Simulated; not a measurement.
# Si: Cu on a Si site, part 2 of 4

Aim: put Cu on a Si site into a supercell of Si (I4/mmm host), relax it, and see where its spin, its levels and any extra charge sit.

DFT PBE, scalar-relativistic, plane waves, PAW.

## 4. The neutral defect

Contents of input.yaml:

```yaml
crystal:
  lattice:
    - [6.650888, 6.650889, 3.844771]
    - [-9.976333, 3.325444, 1.922386]
    - [3.325444, -9.976333, 9.611928]
  atoms:
    - { symbol: Cu, position: [0.1329578957, 0.9565992369, 0.9584161866], spin: 0.21 }
    - { symbol: Si, position: [0.3816602157, 0.7057988143, 0.7055293949] }
    - { symbol: Si, position: [0.1335894959, 0.7062886033, 0.2044868092] }
    - { symbol: Si, position: [0.632885958, 0.4549623983, 0.4550878759] }
    - { symbol: Si, position: [0.8854892619, 0.2032634129, 0.2037751449] }
    - { symbol: Si, position: [0.3824828718, 0.453116332, 0.9549385747] }
    - { symbol: Si, position: [0.6333111417, 0.2039945383, 0.7043568112] }
    - { symbol: Si, position: [0.1331078732, 0.454222372, 0.45460105] }
    - { symbol: Si, position: [0.3844246672, 0.2030877575, 0.2023500408] }
    - { symbol: Si, position: [0.1333704375, 0.2038323441, 0.7048474124] }
    - { symbol: Si, position: [0.8831929308, 0.9544501776, 0.4549547778] }
    - { symbol: Si, position: [0.633807871, 0.954376268, 0.9550397479] }
    - { symbol: Si, position: [0.8840502549, 0.7058310527, 0.706339967] }
    - { symbol: Si, position: [0.383678195, 0.9548630762, 0.4547022486] }
    - { symbol: Si, position: [0.6333688788, 0.7036839764, 0.2051772319] }
    - { symbol: Si, position: [0.8842746463, 0.4565104262, 0.9543174079] }
    - { symbol: Si, position: [0.1175158943, 0.548828553, 0.0445938336] }
    - { symbol: Si, position: [0.3663848692, 0.2935958383, 0.7958261829] }
    - { symbol: Si, position: [0.6168286058, 0.0456381549, 0.544768837] }
    - { symbol: Si, position: [0.1181478064, 0.2956845143, 0.2953417048] }
    - { symbol: Si, position: [0.3652848492, 0.0426105819, 0.0417913131], spin: 0.11 }
    - { symbol: Si, position: [0.1163619732, 0.0450397902, 0.5451653157] }
    - { symbol: Si, position: [0.8659278033, 0.7941081046, 0.2960624816] }
    - { symbol: Si, position: [0.6152046105, 0.7955996854, 0.795141836] }
    - { symbol: Si, position: [0.8668318407, 0.5455995513, 0.5457744121] }
    - { symbol: Si, position: [0.3666088817, 0.7960473127, 0.2950947213] }
    - { symbol: Si, position: [0.6150682911, 0.5431014527, 0.0459668842] }
    - { symbol: Si, position: [0.1170944606, 0.7995413294, 0.7998943343], spin: 0.12 }
    - { symbol: Si, position: [0.3652773278, 0.5460095814, 0.5460047248] }
    - { symbol: Si, position: [0.8665493836, 0.2967841327, 0.7950555141] }
    - { symbol: Si, position: [0.6185208265, 0.2953496273, 0.294807797] }
    - { symbol: Si, position: [0.8680624595, 0.0441029344, 0.0432120839] }
    - { symbol: Si, position: [0.0454931548, 0.134431769, 0.9551082153], spin: 0.11 }
    - { symbol: Si, position: [0.2921292809, 0.8841041259, 0.7057100272] }
    - { symbol: Si, position: [0.5437695244, 0.6341944193, 0.4554584832] }
    - { symbol: Si, position: [0.0432394677, 0.884853134, 0.2047782632] }
    - { symbol: Si, position: [0.2967259718, 0.6337252646, 0.9545679922] }
    - { symbol: Si, position: [0.0447868539, 0.6340288157, 0.4550274223] }
    - { symbol: Si, position: [0.7968481042, 0.383354539, 0.2042727043] }
    - { symbol: Si, position: [0.5437273342, 0.3839889239, 0.7054846515] }
    - { symbol: Si, position: [0.7951251391, 0.1340911829, 0.4547973902] }
    - { symbol: Si, position: [0.2950493878, 0.3833285387, 0.2040511468] }
    - { symbol: Si, position: [0.5463630889, 0.134436999, 0.9554675402] }
    - { symbol: Si, position: [0.0452452363, 0.3837503793, 0.7052437553] }
    - { symbol: Si, position: [0.2942704405, 0.1341374311, 0.4547798322] }
    - { symbol: Si, position: [0.7945666225, 0.8848523966, 0.7056850268] }
    - { symbol: Si, position: [0.5452544972, 0.8838244026, 0.2051796479] }
    - { symbol: Si, position: [0.7928072348, 0.6349003751, 0.9557508947] }
    - { symbol: Si, position: [0.2031377206, 0.6167512836, 0.7956539295] }
    - { symbol: Si, position: [0.4544883777, 0.3661215972, 0.5452228799] }
    - { symbol: Si, position: [0.7069939926, 0.1154125066, 0.2941611219] }
    - { symbol: Si, position: [0.2022820919, 0.3657480094, 0.0446332963] }
    - { symbol: Si, position: [0.4562277094, 0.1147202558, 0.7945351191] }
    - { symbol: Si, position: [0.2065096796, 0.1157607303, 0.2940700122] }
    - { symbol: Si, position: [0.9537394317, 0.8647566774, 0.0445096107], spin: 0.11 }
    - { symbol: Si, position: [0.7049190833, 0.8658943109, 0.5453654928] }
    - { symbol: Si, position: [0.9564923848, 0.6154157953, 0.2944825759] }
    - { symbol: Si, position: [0.4562822931, 0.8659549317, 0.044840828] }
    - { symbol: Si, position: [0.7040568226, 0.615772053, 0.795175649] }
    - { symbol: Si, position: [0.2052891049, 0.8659664234, 0.5448138717] }
    - { symbol: Si, position: [0.4541390668, 0.6155486149, 0.2950137956] }
    - { symbol: Si, position: [0.9554402815, 0.3659216982, 0.5452241628] }
    - { symbol: Si, position: [0.7074085475, 0.365807667, 0.044360824] }
    - { symbol: Si, position: [0.9553598807, 0.116606061, 0.7957779454] }
magnetization:
  spin_polarized: true
basis:
  ecutwfc: 420
  fft_grid_basis: typed
kpoints:
  mp_grid: { grid: [1, 1, 1] }
hamiltonian:
  xc: pbe
  pseudopotentials: { kind: paw }
scf:
  occupations: { method: gaussian, width: 0.05 }
output:
  forces: true
  stress: false
  eigenvalues: true
  bader: true
  write_density: true
  volumetric_format: npy
  populations: true
```

Command:

```sh
$ dft run input.yaml --threads 4 --pin off --max-ram 10240MiB --backend cpu --events-out ev --progress --plain --runs-dir out
```

Log:

```text
Warning: RAYON_NUM_THREADS=4 ignored (pool sized by the plan → 4); use --threads N
Engine: dft, x86_64-unknown-linux-gnu
Pseudopotentials: kind: paw
Pseudopotential: Cu, paw, valence charge 19, recommended cutoff 420 eV (normal), Cu.paw
Pseudopotential: Si, paw, valence charge 4, recommended cutoff 420 eV (normal), Si.paw
Functional definition: PBE
  parameter kappa = 0.804
  parameter beta = 0.06672455060314922
  exchange = pbe_x(kappa = kappa, mu = beta*pi^2/3)
  correlation = pbe_c(beta = beta)
Crystal: 64 atoms, lattice volume = 1360.567 Å³
Basis set: ecut = 420 eV, 26559 PW (Γ), exchange–correlation on 144×144×192 points (8 copies of the dense FFT grid, shifted against one another)
Bands: 200, of which v1, the nominal top of the filled ones, is band 136 counted from 1 (135 counted from 0)
Symmetry: 1 space group operations
Space group: P1 (ITA 1), of the structure as read, at distance tolerance 1.1e-4 Å
Magnetic group: BNS 1.1 (UNI 1), of the structure as read, at distance tolerance 1.1e-4 Å
k-points: 1
Non-local potential: Cu, projectors of the file, l = 0: 3, l = 1: 2, l = 2: 3, l = 3: 1
Non-local potential: Si, projectors of the file, l = 0: 2, l = 1: 2, l = 2: 2
PAW form: soft (Blöchl's): semilocal exchange-correlation on the pseudo side does not see the compensation charge
PAW one-centre angular grid: Cu, 590 points (default); XC on 64 Gauss nodes
PAW one-centre angular grid: Si, 110 points (default); XC on 64 Gauss nodes
Initial density: superposition of atomic densities (chi_scale 0.1, normalization cell)
Starting moments: Σ|m| = 0.66 μB on 5 of 64 sites
Initial wavefunctions: pseudopotential atomic-orbital guess
Functional: x = pbe(κ = 0.804, μ = 0.2195149727645171), c = pbe(β = 0.06672455060314922)
SCF iter   1: F=—  HF=-46681.110174 eV  |F-HF|=—  |Δ(HF+E_count)|=         —  Δρ=4.84e-2 (↑4.11e-2 ↓4.84e-2)  dr2=1.00e2  dr2_m=2.33e-1  M=1.261 μB ∫|m|=1.271 μB  β_m=0.30  ethr=3.10e-3  ⟨swp⟩=6.0  Hψ=1828  notcnv=0  defer=46
preconditioner: auto → Kerker (q_TF=auto, 2.085 Å⁻¹)  [metal: Δε(μ)=0.025 eV  Ē_g=7.687 eV  σ=0.050 eV  W_gap=0.27  n_scr=204 (ndim 8)  ℏωp=16.3 eV  f_vac=0.000  D(μ)=30.83/eV (n_scr^D=192)]
spin=Collinear: Kerker preconditioning applied to the charge; magnetization (m = ρ↑ − ρ↓) channel mixes plain (no charge-response kernel on spin).
SCF iter   2: F=—  HF=-46681.078312 eV  |F-HF|=—  |Δ(HF+E_count)|=   3.19e-2  Δρ=3.12e-2 (↑2.54e-2 ↓3.12e-2)  dr2=3.35e1  dr2_m=1.76e-1  M=0.652 μB ∫|m|=0.664 μB  β_m=0.30  ethr=3.10e-3  ⟨swp⟩=4.0  Hψ=1107  notcnv=0  defer=112
SCF iter   3: F=—  HF=-46674.130040 eV  |F-HF|=—  |Δ(HF+E_count)|=    6.95e0  Δρ=1.47e-2 (↑1.40e-2 ↓1.47e-2)  dr2=1.19e1  dr2_m=4.27e-2  M=1.139 μB ∫|m|=1.145 μB  β_m=0.30  ethr=3.10e-3  ⟨swp⟩=3.0  Hψ=716  notcnv=0  defer=112
[... 11 lines left out ...]
spin-set hold released at iteration 13 (site moments contracting): the magnetisation degrees of freedom join the quasi-Newton model from the next iteration; the mixer history was flushed
[... 2 lines left out ...]
spin=Collinear: Resta preconditioning applied to the charge; magnetization (m = ρ↑ − ρ↓) channel mixes plain (no charge-response kernel on spin).
[... 5 lines left out ...]
iter 20 met the thresholds in force, and the SCF goes on: an eigenvalue changes by 1.91 meV, over its tolerance of 0.50 meV (output.eigenvalues, Limitations)
SCF iter  20: F=-46671.528605 eV  HF=-46671.528605 eV  |F-HF|=5.98e-8  |Δ(HF+E_count)|=   1.74e-7  Δρ=1.36e-6 (↑1.11e-6 ↓1.36e-6)  dr2=8.72e-8  dr2_m=2.76e-10  M=2.943 μB ∫|m|=3.058 μB  β_m=0.88  ethr=3.69e-11  ⟨swp⟩=16.5  Hψ=2875  notcnv=0
SCF iter  21: F=-46671.528605 eV  HF=-46671.528605 eV  |F-HF|=1.56e-9  |Δ(HF+E_count)|=   1.15e-8  Δρ=2.37e-7 (↑2.36e-7 ↓2.37e-7)  dr2=5.39e-9  dr2_m=9.62e-12  M=2.943 μB ∫|m|=3.058 μB  ethr=3.22e-11  ⟨swp⟩=2.0  Hψ=1072  notcnv=0
SCF 1 converged in 21 iterations: F = -46671.528605 eV  dr2 = 5.39e-9
SCF converged after 21 iterations
[... 115 lines left out ...]
    19     Si      3.9555     0.0069
    20     Si      4.1297     0.3249
    21     Si      3.9564    -0.0005
    22     Si      3.9517     0.0571
    23     Si      3.9581     0.0108
    24     Si      3.9523     0.0456
    25     Si      3.9552     0.0016
    26     Si      3.9520     0.0404
    27     Si      4.1294     0.3618
    28     Si      3.9536     0.0114
    29     Si      3.9525     0.0389
    30     Si      3.9485     0.0572
    31     Si      3.9483     0.0224
    32     Si      4.1090     0.3389
    33     Si      3.9535     0.0422
    34     Si      3.9595     0.0053
    35     Si      3.9564     0.0326
    36     Si      3.9572     0.0146
    37     Si      3.9606     0.0041
    38     Si      3.9544     0.0183
    39     Si      3.9592     0.0239
    40     Si      3.9620     0.0023
    41     Si      3.9570     0.0100
    42     Si      3.9464     0.0568
    43     Si      3.9596     0.0175
    44     Si      3.9590     0.0079
    45     Si      3.9574     0.0178
    46     Si      3.9592     0.0223
    47     Si      3.9545     0.0176
    48     Si      3.9556     0.0373
    49     Si      3.9588     0.0094
    50     Si      3.9569     0.0149
    51     Si      3.9584     0.0328
    52     Si      3.9555     0.0225
    53     Si      3.9582     0.0086
    54     Si      4.1154     0.3516
    55     Si      3.9600     0.0178
    56     Si      3.9602     0.0079
    57     Si      3.9483     0.0499
    58     Si      3.9561     0.0222
    59     Si      3.9621     0.0195
    60     Si      3.9575     0.0114
    61     Si      3.9604     0.0004
    62     Si      3.9593     0.0174
    63     Si      3.9550     0.0246
  spilling = 0.010255 (of n_electrons = 271.000000)
--- Bader charges: 64 sites ---
  site symbol  charge [e]  shift [e]    m [muB]
     0     Cu     -0.2625     0.0070     0.4454
     1     Si     -0.0050     0.0000     0.0289
     2     Si     -0.0009     0.0004     0.0138
     3     Si     -0.0167     0.0015     0.0341
     4     Si     -0.0153     0.0018     0.0256
     5     Si     -0.0043     0.0002     0.0108
     6     Si     -0.0092     0.0008     0.0145
     7     Si     -0.0007     0.0001     0.0031
     8     Si     -0.0269     0.0035     0.0616
     9     Si     -0.0024     0.0003     0.0161
    10     Si     -0.0020     0.0002     0.0093
    11     Si     -0.0054     0.0003     0.0418
    12     Si     -0.0077     0.0009     0.0619
    13     Si     -0.0033     0.0004     0.0107
    14     Si     -0.0034     0.0007     0.0187
    15     Si      0.0034     0.0001     0.0184
    16     Si     -0.0010     0.0007     0.0595
    17     Si      0.0017     0.0005     0.0159
    18     Si      0.0008     0.0001     0.0039
    19     Si     -0.0049     0.0003     0.0086
    20     Si      0.1177     0.0059     0.2399
    21     Si     -0.0008     0.0003     0.0011
    22     Si     -0.0089     0.0014     0.0511
    23     Si     -0.0143     0.0011     0.0194
    24     Si     -0.0147     0.0020     0.0440
    25     Si     -0.0002     0.0003     0.0028
    26     Si     -0.0056     0.0010     0.0374
    27     Si      0.1142     0.0039     0.2607
    28     Si     -0.0087     0.0014     0.0147
    29     Si     -0.0079     0.0014     0.0370
    30     Si     -0.0171     0.0019     0.0576
    31     Si      0.0079     0.0008     0.0573
    32     Si      0.0814     0.0043     0.2452
    33     Si      0.0063     0.0009     0.0532
    34     Si      0.0016     0.0000     0.0063
    35     Si     -0.0154     0.0024     0.0506
    36     Si      0.0104     0.0006     0.0162
    37     Si      0.0014     0.0000     0.0057
    38     Si      0.0042     0.0004     0.0192
    39     Si     -0.0009     0.0001     0.0226
    40     Si      0.0025     0.0004     0.0032
    41     Si      0.0041     0.0000     0.0106
    42     Si     -0.0042     0.0008     0.0668
    43     Si      0.0088     0.0009     0.0177
    44     Si      0.0021     0.0001     0.0080
    45     Si      0.0059     0.0004     0.0172
    46     Si      0.0011     0.0001     0.0228
    47     Si     -0.0036     0.0011     0.0357
    48     Si     -0.0039     0.0003     0.0492
    49     Si     -0.0008     0.0004     0.0113
    50     Si      0.0083     0.0003     0.0141
    51     Si     -0.0051     0.0010     0.0507
    52     Si      0.0018     0.0005     0.0227
    53     Si      0.0046     0.0003     0.0107
    54     Si      0.0724     0.0039     0.2586
    55     Si     -0.0011     0.0003     0.0160
    56     Si      0.0058     0.0007     0.0089
    57     Si      0.0007     0.0004     0.0614
    58     Si      0.0059     0.0002     0.0202
    59     Si      0.0011     0.0001     0.0185
    60     Si      0.0017     0.0001     0.0113
    61     Si      0.0025     0.0000     0.0018
    62     Si      0.0102     0.0011     0.0177
    63     Si     -0.0058     0.0013     0.0428
  estimated error of the sums over rays = 3.4e-4 e
```

Wall time 3.3 min (4 threads of AMD EPYC 9R45 (Zen 5), shared host); peak memory 2 GiB.

Spin density, up less down.

Spin density, up less down in a lattice plane of the grid's cell (edges 10.16 and 10.69 Å, at 0.954 of the third edge), which holds Cu and Si.

Ten even steps from ' ' (-1.07 × 10⁻³ e/Å³) to '@' (453.46 × 10⁻³ e/Å³):
```
    --@@..                                  
      ..                                    
                                            
                                            
                                            
                                            
                                            
                                            
                                            
                                            
                                            
                                            
                                            
                                            
                                            
                                            
      ..                                    
    ....                                    
  ....                                      
      ....                                  
```
Columns run along the first of these edges and rows up along the second, over one cell in 22 and 20 even steps from the bottom left corner. Atoms in the plane (fractional): Cu at (0.13, 0.96), Si at (0.38, 0.45), Si at (0.63, 0.95), Si at (0.88, 0.46), Si at (0.05, 0.13), Si at (0.30, 0.63), Si at (0.55, 0.13), Si at (0.79, 0.63).

> What does the spin density show?

- The supercell carries 2.9 μB.
- The unpaired spin is partly localised: about 50 % lies on the atoms within 3.2 Å of the site, which are 10 % of all atoms; the largest shares are on the Cu atom at the site (15 %) and four Si atoms 2.3 Å from the site (35 % together).

Density of the defect cell less that of the perfect one in a lattice plane of the grid's cell (edges 10.16 and 10.69 Å, at 0.954 of the third edge), which holds Cu and Si.

Ten even steps from '0' (-0.09 e/Å³) to '9' (50.57 e/Å³):
```
0039100000000000000000
0000000000000000000000
0000000000000000000000
0000000000000000000000
0000000000000000000000
0000000000000000000000
0000000000000000000000
0000000000000000000000
0000000000000000000000
0000000000000000000000
0000000000000000000000
0000000000000000000000
0000000000000000000000
0000000000000000000000
0000000000000000000000
0000000000000000000000
0000000000000000000000
0000000000000000000000
0000000000000000000000
0001000000000000000000
```
Columns run along the first of these edges and rows up along the second, over one cell in 22 and 20 even steps from the bottom left corner. Atoms in the plane (fractional): Cu at (0.13, 0.96), Si at (0.38, 0.45), Si at (0.63, 0.95), Si at (0.88, 0.46), Si at (0.05, 0.13), Si at (0.30, 0.63), Si at (0.55, 0.13), Si at (0.79, 0.63).

[end of part 2 of 4]
